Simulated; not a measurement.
# SiGe: from a guess to a relaxed structure, part 2 of 2

Aim: relax a trial structure of SiGe and see where it ends.

DFT PBE, scalar-relativistic, plane waves, PAW.

## (4) Relaxation on the finer mesh

The end of the coarse run is made exact in the group found at a tolerance of 0.06 Å and reduced to its primitive cell.

Input file input.yaml:

```yaml
crystal:
  lattice:
    - [4.3097104139, 0.0, 0.0]
    - [-2.154855207, 3.7323187014, 0.0]
    - [0.0, 0.0, 4.9815503033]
  atoms:
    - { symbol: Si, position: [0.0, 0.0, 0.25] }
    - { symbol: Si, position: [0.0, 0.0, 0.75] }
    - { symbol: Ge, position: [0.3333333333, 0.6666666667, 0.25] }
    - { symbol: Ge, position: [0.6666666667, 0.3333333333, 0.75] }
basis:
  ecutwfc: 420
kpoints:
  mp_grid: { grid: [12, 12, 10] }
hamiltonian:
  xc: pbe
scf:
  occupations: { method: gaussian, width: 0.1 }
output:
  forces: true
  stress: true
  eigenvalues: true
relax:
  adjacent_minimum: "off"
  f_tol: 0.01
  max_steps: 80
  cell: { stress_tol: 0.05 }
```

The run is started by

```console
> dft run input.yaml --threads 1 --pin off --max-ram 2048MiB --backend cpu --events-out ev --progress --plain --runs-dir out
```

What it wrote:

```text
Warning: RAYON_NUM_THREADS=1 ignored (pool sized by the plan → 1); use --threads N
Engine: dft, aarch64-unknown-linux-gnu
Pseudopotentials: kind: paw
Pseudopotential: Si, paw, valence charge 4, recommended cutoff 420 eV (normal), Si.paw
Pseudopotential: Ge, paw, valence charge 14, recommended cutoff 420 eV (normal), Ge.paw
Functional definition: PBE
  parameter kappa = 0.804
  parameter beta = 0.06672455060314922
  exchange = pbe_x(kappa = kappa, mu = beta*pi^2/3)
  correlation = pbe_c(beta = beta)
Crystal: 4 atoms, lattice volume = 80.129 Å³
Basis set: ecut = 420 eV, 1511 PW (Γ), exchange–correlation on 60×60×72 points (8 copies of the dense FFT grid, shifted against one another)
Bands: 22, of which v1, the nominal top of the filled ones, is band 18 counted from 1 (17 counted from 0)
Symmetry: 24 space group operations
Space group: P63/mmc (ITA 194), of the structure as read, at distance tolerance 4.3e-5 Å
k-points: 114 of 1440
Non-local potential: Si, projectors of the file, l = 0: 2, l = 1: 2, l = 2: 2
Non-local potential: Ge, projectors of the file, l = 0: 2, l = 1: 2, l = 2: 3, l = 3: 1
PAW form: soft (Blöchl's): semilocal exchange-correlation on the pseudo side does not see the compensation charge
PAW one-centre angular grid: Si, 110 points (default); XC on 64 Gauss nodes
PAW one-centre angular grid: Ge, 590 points (default); XC on 64 Gauss nodes
Initial density: superposition of atomic densities (neutral atoms: chi_scale 0, normalization atom), corrected by the library's trained network
Initial wavefunctions: pseudopotential atomic-orbital guess
Functional: x = pbe(κ = 0.804, μ = 0.2195149727645171), c = pbe(β = 0.06672455060314922)
SCF iter   1: F=—  HF=-9859.789540 eV  |F-HF|=—  |Δ(HF+E_count)|=         —  Δρ=2.64e-3  dr2=4.05e-3  ethr=1.77e-3  ⟨swp⟩=5.4  Hψ=11578  notcnv=0
preconditioner: auto → Kerker (q_TF=auto, 2.388 Å⁻¹)  [metal: Δε(μ)=0.013 eV  Ē_g=18.149 eV  σ=0.100 eV  W_gap=0.07  n_scr=20 (ndim 8)  ℏωp=24.9 eV  f_vac=0.000  D(μ)=1.88/eV (n_scr^D=8)]
SCF iter   2: F=—  HF=-9859.788766 eV  |F-HF|=—  |Δ(HF+E_count)|=   7.74e-4  Δρ=1.60e-3  dr2=1.68e-3  ethr=1.12e-5  ⟨swp⟩=1.6  Hψ=3841  notcnv=0
SCF iter   3: F=—  HF=-9859.788919 eV  |F-HF|=—  |Δ(HF+E_count)|=   1.53e-4  Δρ=5.45e-4  dr2=1.76e-4  ethr=4.67e-6  ⟨swp⟩=2.3  Hψ=4429  notcnv=0
SCF iter   4: F=—  HF=-9859.788701 eV  |F-HF|=—  |Δ(HF+E_count)|=   2.18e-4  Δρ=2.02e-4  dr2=4.42e-5  ethr=4.88e-7  ⟨swp⟩=2.0  Hψ=4359  notcnv=0
SCF iter   5: F=—  HF=-9859.788661 eV  |F-HF|=—  |Δ(HF+E_count)|=   3.97e-5  Δρ=1.26e-4  dr2=9.40e-6  ethr=1.23e-7  ⟨swp⟩=2.0  Hψ=4557  notcnv=0
SCF iter   6: F=—  HF=-9859.788656 eV  |F-HF|=—  |Δ(HF+E_count)|=   5.30e-6  Δρ=4.38e-5  dr2=1.07e-6  ethr=2.61e-8  ⟨swp⟩=2.1  Hψ=4499  notcnv=0
SCF iter   7: F=—  HF=-9859.788656 eV  |F-HF|=—  |Δ(HF+E_count)|=   5.05e-7  Δρ=1.28e-5  dr2=7.20e-8  ethr=2.78e-10  ⟨swp⟩=3.2  Hψ=10298  notcnv=0
SCF iter   8: F=-9859.788656 eV  HF=-9859.788656 eV  |F-HF|=8.44e-10  |Δ(HF+E_count)|=   6.58e-8  Δρ=1.06e-6  dr2=7.40e-10  ethr=2.00e-10  ⟨swp⟩=4.0  Hψ=7945  notcnv=0
SCF 1 converged in 8 iterations: F = -9859.788656 eV  dr2 = 7.40e-10
relax step   1: F+E_penalty+E_count = -9859.78865560 eV  Δ(F+E_penalty+E_count) = +0.000e0 eV  max|allowed force component| = 9.021e-17 eV/Å  Δτ_max = 0.0000 Å  P = -0.605 GPa  Ω = 80.129 Å³  (8 SCF iters, dr2 threshold 1.00e-7 eV, accepted)
Crystal: 4 atoms, lattice volume = 79.536 Å³
Initial density: handed on by an earlier stage of this run
Initial wavefunctions: those handed on with the density
iter 1 solved again at ethr=4.66e-7 eV; its pass at ethr=3.10e-3 eV (dr2=1.68e-4 eV) is discarded
SCF iter   1: F=—  HF=-9859.790212 eV  |F-HF|=—  |Δ(HF+E_count)|=         —  Δρ=3.80e-4  dr2=1.95e-4  ethr=4.66e-7  ⟨swp⟩=2.6  Hψ=13016  notcnv=0
preconditioner: auto → Kerker (q_TF=auto, 2.391 Å⁻¹)  [metal: Δε(μ)=0.019 eV  Ē_g=18.174 eV  σ=0.100 eV  W_gap=0.11  n_scr=20 (ndim 8)  ℏωp=25.0 eV  f_vac=0.000  D(μ)=1.87/eV (n_scr^D=8)]
SCF iter   2: F=—  HF=-9859.790134 eV  |F-HF|=—  |Δ(HF+E_count)|=   7.77e-5  Δρ=2.28e-4  dr2=6.61e-5  ethr=4.66e-7  ⟨swp⟩=1.2  Hψ=2553  notcnv=0
SCF iter   3: F=—  HF=-9859.790119 eV  |F-HF|=—  |Δ(HF+E_count)|=   1.56e-5  Δρ=5.54e-5  dr2=3.21e-6  ethr=1.84e-7  ⟨swp⟩=2.7  Hψ=4223  notcnv=0
SCF iter   4: F=—  HF=-9859.790118 eV  |F-HF|=—  |Δ(HF+E_count)|=   1.14e-6  Δρ=2.58e-5  dr2=9.48e-7  ethr=8.93e-9  ⟨swp⟩=2.3  Hψ=4396  notcnv=0
SCF iter   5: F=-9859.790118 eV  HF=-9859.790118 eV  |F-HF|=2.84e-8  |Δ(HF+E_count)|=   1.21e-8  Δρ=9.75e-6  dr2=9.95e-8  ethr=1.11e-9  ⟨swp⟩=4.6  Hψ=9292  notcnv=0
SCF 2 converged in 5 iterations: F = -9859.790118 eV  dr2 = 9.95e-8
relax step   2: F+E_penalty+E_count = -9859.79011776 eV  Δ(F+E_penalty+E_count) = -1.462e-3 eV  max|allowed force component| = 2.267e-16 eV/Å  Δτ_max = 0.0000 Å  P = -0.114 GPa  Ω = 79.536 Å³  energy of the carried Pulay correction = +9.915e-5 eV  (5 SCF iters, dr2 threshold 4.00e-7 eV, accepted)
Crystal: 4 atoms, lattice volume = 79.403 Å³
iter 1 solved again at ethr=2.37e-8 eV; its pass at ethr=3.10e-3 eV (dr2=8.52e-6 eV) is discarded
SCF iter   1: F=—  HF=-9859.790260 eV  |F-HF|=—  |Δ(HF+E_count)|=         —  Δρ=1.01e-4  dr2=1.03e-5  ethr=2.37e-8  ⟨swp⟩=2.0  Hψ=13287  notcnv=0
preconditioner: auto → Kerker (q_TF=auto, 2.391 Å⁻¹)  [metal: Δε(μ)=0.019 eV  Ē_g=18.182 eV  σ=0.100 eV  W_gap=0.11  n_scr=20 (ndim 8)  ℏωp=25.0 eV  f_vac=0.000  D(μ)=1.89/eV (n_scr^D=8)]
SCF iter   2: F=—  HF=-9859.790218 eV  |F-HF|=—  |Δ(HF+E_count)|=   4.20e-5  Δρ=6.27e-5  dr2=3.97e-6  ethr=2.37e-8  ⟨swp⟩=1.1  Hψ=2518  notcnv=0
SCF iter   3: F=—  HF=-9859.790217 eV  |F-HF|=—  |Δ(HF+E_count)|=   7.97e-7  Δρ=1.36e-5  dr2=2.08e-7  ethr=1.10e-8  ⟨swp⟩=2.7  Hψ=4576  notcnv=0
SCF iter   4: F=-9859.790217 eV  HF=-9859.790217 eV  |F-HF|=6.96e-9  |Δ(HF+E_count)|=   4.31e-8  Δρ=6.63e-6  dr2=6.00e-8  ethr=1.96e-10  ⟨swp⟩=4.0  Hψ=8208  notcnv=0
SCF 3 converged in 4 iterations: F = -9859.790217 eV  dr2 = 6.00e-8
relax step   3: F+E_penalty+E_count = -9859.79021688 eV  Δ(F+E_penalty+E_count) = -9.912e-5 eV  max|allowed force component| = 2.220e-16 eV/Å  Δτ_max = 0.0000 Å  P = +0.005 GPa  Ω = 79.403 Å³  energy of the carried Pulay correction = +1.214e-4 eV  (4 SCF iters, dr2 threshold 7.06e-8 eV, accepted)
Crystal: 4 atoms, lattice volume = 79.415 Å³
iter 1 solved again at ethr=6.18e-9 eV; its pass at ethr=3.10e-3 eV (dr2=2.22e-6 eV) is discarded
SCF iter   1: F=—  HF=-9859.790267 eV  |F-HF|=—  |Δ(HF+E_count)|=         —  Δρ=6.12e-5  dr2=3.35e-6  ethr=6.18e-9  ⟨swp⟩=2.1  Hψ=13307  notcnv=0
preconditioner: auto → Kerker (q_TF=auto, 2.391 Å⁻¹)  [metal: Δε(μ)=0.016 eV  Ē_g=18.183 eV  σ=0.100 eV  W_gap=0.09  n_scr=20 (ndim 8)  ℏωp=25.0 eV  f_vac=0.000  D(μ)=1.90/eV (n_scr^D=8)]
SCF iter   2: F=—  HF=-9859.790226 eV  |F-HF|=—  |Δ(HF+E_count)|=   4.05e-5  Δρ=3.77e-5  dr2=1.24e-6  ethr=6.18e-9  ⟨swp⟩=1.2  Hψ=2532  notcnv=0
SCF iter   3: F=—  HF=-9859.790226 eV  |F-HF|=—  |Δ(HF+E_count)|=   3.74e-7  Δρ=3.87e-6  dr2=9.86e-9  ethr=3.43e-9  ⟨swp⟩=2.0  Hψ=3305  notcnv=0
SCF iter   4: F=-9859.790226 eV  HF=-9859.790226 eV  |F-HF|=6.18e-10  |Δ(HF+E_count)|=   3.66e-9  Δρ=1.94e-6  dr2=3.37e-9  ethr=2.05e-11  ⟨swp⟩=4.0  Hψ=8194  notcnv=0
SCF 4 converged in 4 iterations: F = -9859.790226 eV  dr2 = 3.37e-9
relax step   4: F+E_penalty+E_count = -9859.79022577 eV  Δ(F+E_penalty+E_count) = -8.887e-6 eV  max|allowed force component| = 7.401e-17 eV/Å  Δτ_max = 0.0000 Å  P = +0.000 GPa  Ω = 79.415 Å³  energy of the carried Pulay correction = +1.192e-4 eV  (4 SCF iters, dr2 threshold 7.38e-9 eV, accepted)
Initial wavefunctions: pseudopotential atomic-orbital guess (no wavefunctions were taken with the density)
iter 1 solved again at ethr=7.10e-8 eV; its pass at ethr=3.10e-3 eV (dr2=2.56e-5 eV) is discarded
SCF iter   1: F=—  HF=-9859.790146 eV  |F-HF|=—  |Δ(HF+E_count)|=         —  Δρ=6.13e-6  dr2=9.65e-9  ethr=7.10e-8  ⟨swp⟩=3.0  Hψ=17752  notcnv=0
SCF iter   2: F=—  HF=-9859.790107 eV  |F-HF|=—  |Δ(HF+E_count)|=   3.96e-5  Δρ=3.44e-6  dr2=3.97e-9  ethr=2.68e-11  ⟨swp⟩=2.9  Hψ=5067  notcnv=0
SCF iter   3: F=—  HF=-9859.790107 eV  |F-HF|=—  |Δ(HF+E_count)|=   7.51e-9  Δρ=1.14e-6  dr2=6.23e-10  ethr=1.10e-11  ⟨swp⟩=2.0  Hψ=4569  notcnv=0
SCF iter   4: F=—  HF=-9859.790107 eV  |F-HF|=—  |Δ(HF+E_count)|=  1.16e-10  Δρ=3.06e-7  dr2=9.52e-11  ethr=1.73e-12  ⟨swp⟩=2.0  Hψ=4566  notcnv=0
SCF iter   5: F=-9859.790107 eV  HF=-9859.790107 eV  |F-HF|=1.82e-11  |Δ(HF+E_count)|=  3.27e-11  Δρ=1.96e-7  dr2=3.76e-11  ethr=1.00e-12  ⟨swp⟩=4.1  Hψ=8903  notcnv=0
SCF 5 converged in 5 iterations: F = -9859.790107 eV  dr2 = 3.76e-11
relax step   5: F+E_penalty+E_count = -9859.79010685 eV  Δ(F+E_penalty+E_count) = +1.189e-4 eV  max|allowed force component| = 1.180e-16 eV/Å  Δτ_max = 0.0000 Å  P = -0.001 GPa  Ω = 79.415 Å³  stress off target by 2.57e-3 GPa  SCF on the basis re-selected at this cell (its energy is not comparable with the rows above)  (5 SCF iters)
basis re-selected at this cell: Δ(F+E_penalty+E_count) = +1.189e-4 eV, ΔP = -0.001 GPa vs the last step (what re-selecting the basis moved, of the pressure what is left beyond the Pulay correction that the steps carried, after the strain that the cell walked since its last selection, with what the two solves' SCF thresholds leave and, on support functions, any second-order correction that the steps lacked; it is no measure of the basis error at this ecutwfc). This SCF's stress stands 2.57e-3 GPa from its target on what of the cell is left free (relax.cell.stress_tol is 5.00e-2 GPa) and its largest allowed force component is 1.18e-16 eV/Å (relax.f_tol is 1.00e-2 eV/Å): within both
SCF converged after 5 iterations
Free energy (F): -9859.790107 eV
Harris-Foulkes:  -9859.790107 eV  (|F-HF|=1.82e-11)
Internal energy: -9859.780597 eV  (E = F + TS)
E sigma→0 (E₀):  -9859.785352 eV
Entropy (-TS):   -0.009510 eV (-2.378 meV/atom)
Fermi energy:    8.572957 eV
--- Per-component energies (eV) ---
  E_band       = -274.418395
  E_kinetic    = 300.579732
  E_local      = -5049.187734  (includes V_loc(G=0)·N_el)
  E_nonlocal   = 883.910832
  E_hartree    = 2216.890178
  E_xc         = -260.997210
  E_vxc        = -221.829165  (∫ρ·V_xc dr)
  E_paw        = -5059.914516  (= ΣΔE_a)
  E_vpaw       = -621.672966  (= ΣTr[D̂ρ^β])
  E_aug_tail   = 0.000574  (compensation charges beyond the density's cutoff)
  E_ewald      = -2891.062452
  E_smearing   = -0.009510  (= −TS)
  E_closure    = 0.000000  (closes the sum)
  Σ components = -9859.790107   (vs F -9859.790107, Δ=0.00e0)
--- Forces (eV/Å), atoms counted from 1 ---
  atom   1  Si    -0.00000000    -0.00000000     0.00000000
  atom   2  Si     0.00000000     0.00000000     0.00000000
  atom   3  Ge     0.00000000    -0.00000000     0.00000000
  atom   4  Ge    -0.00000000     0.00000000     0.00000000
  max |Σ_I F_I| component: 1.85e-17 eV/Å
--- Stress (GPa, compression-positive) ---
       -0.002219       0.000000       0.000000
        0.000000      -0.002219      -0.000000
        0.000000      -0.000000       0.002568
  P = ⅓ Tr σ = -0.0006 GPa (-0.006 kbar)
--- Band table (eV; the first three rows and the last of 114) ---
  k-point 0: bands = ["-16.2839", "-16.2735", "-16.2480", "-16.2480", "-16.2303", "-16.2303", "-16.1815", "-16.1815", "-16.1794", "-16.1794", "-4.2484", "-0.0968", "2.9027", "4.8055", "5.6793", "5.6793", "7.0141", "7.0141", "8.0578", "10.4139", "11.1788", "11.1788"]
  k-point 1: bands = ["-16.2836", "-16.2737", "-16.2477", "-16.2477", "-16.2309", "-16.2309", "-16.1814", "-16.1814", "-16.1793", "-16.1793", "-4.1932", "-0.3807", "3.2373", "4.8428", "5.7203", "5.7203", "7.0141", "7.0141", "8.0338", "10.4120", "10.9670", "10.9670"]
  k-point 2: bands = ["-16.2828", "-16.2744", "-16.2467", "-16.2467", "-16.2325", "-16.2325", "-16.1809", "-16.1809", "-16.1791", "-16.1791", "-4.0281", "-0.9951", "3.9770", "4.9501", "5.8407", "5.8407", "6.9988", "6.9988", "7.9779", "10.4709", "10.5675", "10.5675"]
  k-point 113: bands = ["-16.2758", "-16.2758", "-16.2405", "-16.2405", "-16.2398", "-16.2398", "-16.1799", "-16.1799", "-16.1776", "-16.1776", "-0.3050", "-0.3050", "-0.2305", "-0.2305", "3.4440", "3.4440", "9.9794", "9.9794", "10.1806", "10.1806", "11.6561", "11.6561"]
--- Relaxed structure (4 steps of the walk, 4 accepted, 1 SCFs on fresh bases) ---
  F+E_penalty+E_count = -9859.79010685 eV   max|allowed force component| = 1.180e-16 eV/Å   (the final SCF, on the basis selected at the relaxed cell)
  cell:  # Å, volume = 79.4154 Å³
    - [4.294027937375804, 2.8762571161982983e-11, 5.134051219113543e-33]
    - [-2.1470139687128116, 3.7187372783131605, 1.0070565845240254e-34]
    - [5.9343974307678805e-33, 3.5606384584607286e-33, 4.973298309845002]
  atoms:
    - { symbol: Si, position: [-5.617719731858689e-34, -8.2562293243147e-34, 0.25] }
    - { symbol: Si, position: [-3.319910686027418e-34, 8.256229324383829e-34, 0.75] }
    - { symbol: Ge, position: [0.3333333333333334, 0.6666666666666669, 0.25] }
    - { symbol: Ge, position: [0.6666666666666667, 0.33333333333333337, 0.75] }
```

It took 44 s on 1 thread of Arm Neoverse V2, shared host; peak memory 0.45 GiB.

The steps of the relaxation:

| step | E - E(step 1) (eV/cell) | largest force component (eV/Å) | pressure (GPa) | volume (Å³) |
| --- | --- | --- | --- | --- |
| 1 | 0.0000 | 0.0000 | -0.61 | 80.13 |
| 2 | -0.0015 | 0.0000 | -0.11 | 79.54 |
| 3 | -0.0016 | 0.0000 | 0.00 | 79.40 |
| 4 | -0.0016 | 0.0000 | 0.00 | 79.42 |
| 5 | -0.0015 | 0.0000 | 0.00 | 79.42 |

Step 1 is the start. Step 5 repeats the geometry before it on a plane-wave basis chosen anew for that cell, so its energy need not be comparable with the rows above.

|  | before | after | change |
| --- | --- | --- | --- |
| a (Å) | 4.310 | 4.294 | -0.4 % |
| b (Å) | 4.310 | 4.294 | -0.4 % |
| c (Å) | 4.982 | 4.973 | -0.2 % |
| volume (Å³/atom) | 20.03 | 19.85 | -0.9 % |
| shortest distance (Å) | 2.488 | 2.479 | -0.4 % |
| space group (0.01 Å) | P6_3/mmc | P6_3/mmc | same |

Forces and stress were held to the start's 24 operations: a distortion of lower symmetry was not tested.

## (5) Changing settings: occupations.method tetrahedron, width left out

Input file input.yaml:

```yaml
crystal:
  lattice:
    - [4.2940279374, 0.0, 0.0]
    - [-2.1470139687, 3.7187372783, 0.0]
    - [0.0, 0.0, 4.9732983098]
  atoms:
    - { symbol: Si, position: [0.0, 0.0, 0.25] }
    - { symbol: Si, position: [0.0, 0.0, 0.75] }
    - { symbol: Ge, position: [0.3333333333, 0.6666666667, 0.25] }
    - { symbol: Ge, position: [0.6666666667, 0.3333333333, 0.75] }
basis:
  ecutwfc: 420
kpoints:
  mp_grid: { grid: [12, 12, 10] }
hamiltonian:
  xc: pbe
scf:
  occupations: { method: tetrahedron }
output:
  forces: true
  eigenvalues: true
  stress: true
```

The run is started by

```console
> dft run input.yaml --threads 1 --pin off --max-ram 2048MiB --backend cpu --events-out ev --progress --plain --runs-dir out
```

What it wrote, shortened:

```text
Warning: output.forces, output.stress, relax.cell or npt_langevin: where a Kohn–Sham band that disperses or a degenerate level is filled in part under the method tetrahedron, the forces or the stress that this run publishes need not agree with its energy (scf.occupations.method in the [...]
Warning: RAYON_NUM_THREADS=1 ignored (pool sized by the plan → 1); use --threads N
[...]
[... 4 set-up lines as earlier in the session ...]
[...]
Crystal: 4 atoms, lattice volume = 79.415 Å³
Basis set: ecut = 420 eV, 1511 PW (Γ), exchange–correlation on 60×60×72 points (8 copies of the dense FFT grid, shifted against one another)
Bands: 22, of which v1, the nominal top of the filled ones, is band 18 counted from 1 (17 counted from 0)
[... 2 set-up lines as earlier in the session ...]
k-points: 114 of 1440
[...]
SCF iter   8: F=-9859.789957 eV  HF=-9859.789957 eV  |F-HF|=2.87e-10  |Δ(HF+E_count)|=   4.77e-7  Δρ=8.87e-7  dr2=5.57e-10  ethr=2.31e-10  ⟨swp⟩=4.0  Hψ=8023  notcnv=0
[...]
SCF converged after 8 iterations
Stability not checked: this state was not tested for a lower state beside it, because cold or Methfessel-Paxton smearing, or corrected tetrahedra, fill the levels in a way that the test cannot read (fill_not_monotonic; see scf.lower_state_search)
Free energy (F): -9859.789957 eV
[...]
E sigma→0 (E₀):  -9859.789957 eV
Entropy (-TS):   -0.000056 eV (-0.014 meV/atom)
Fermi energy:    8.571810 eV
[...]
--- Forces (eV/Å), atoms counted from 1 ---
  atom   1  Si     0.00000000     0.00000000    -0.00000000
  atom   2  Si    -0.00000000    -0.00000000     0.00000000
  atom   3  Ge    -0.00000000    -0.00000000    -0.00000000
  atom   4  Ge    -0.00000000     0.00000000     0.00000000
[...]
--- Stress (GPa, compression-positive) ---
        0.089830       0.000000      -0.000000
        0.000000       0.089830      -0.000000
       -0.000000      -0.000000      -0.173253
  P = ⅓ Tr σ = 0.0021 GPa (0.021 kbar)
--- Band table (eV; the first three rows and the last of 114) ---
[... band rows left out ...]
[...]
```

It took 11 s on 1 thread of Arm Neoverse V2, shared host; peak memory 0.42 GiB.

```tsv
run	ending	energy change	pressure (GPa)	gap (eV)	force (eV/Å)	cycles	time
step 4	converged	0	0.0	0.00	0.00	-	44 s
variant	converged	-1.2 meV/atom (σ→0)	0.0	0.00	0.00	8	11 s
```

Changing the smearing moves the energy by -1.2 meV/atom (σ→0 values).

## (6) Outcome

The summary covers parts 1 to 2. Changes of volume or cell count from the first structure of part 1.

```
                              quantity                                                                       value
symmetry at the end (tolerance 0.05 Å)                                              space group P6_3/mmc (No. 194)
                     conventional cell  a = 4.294 Å, b = 4.294 Å, c = 4.973 Å, α = 90.00°, β = 90.00°, γ = 120.00°
                                volume                                                               19.85 Å³/atom
              energy over the elements                                                               +0.45 eV/atom
                       gap on the mesh                                                                none (metal)
```

**Reading.** The space group P6_3/mmc (No. 194) is kept, and the volume per atom grows by 1.4 % from the first guess. With a positive formation energy it can't be a ground state. No finished test with a distortion of lower symmetry is shown, so the end may be a saddle point.
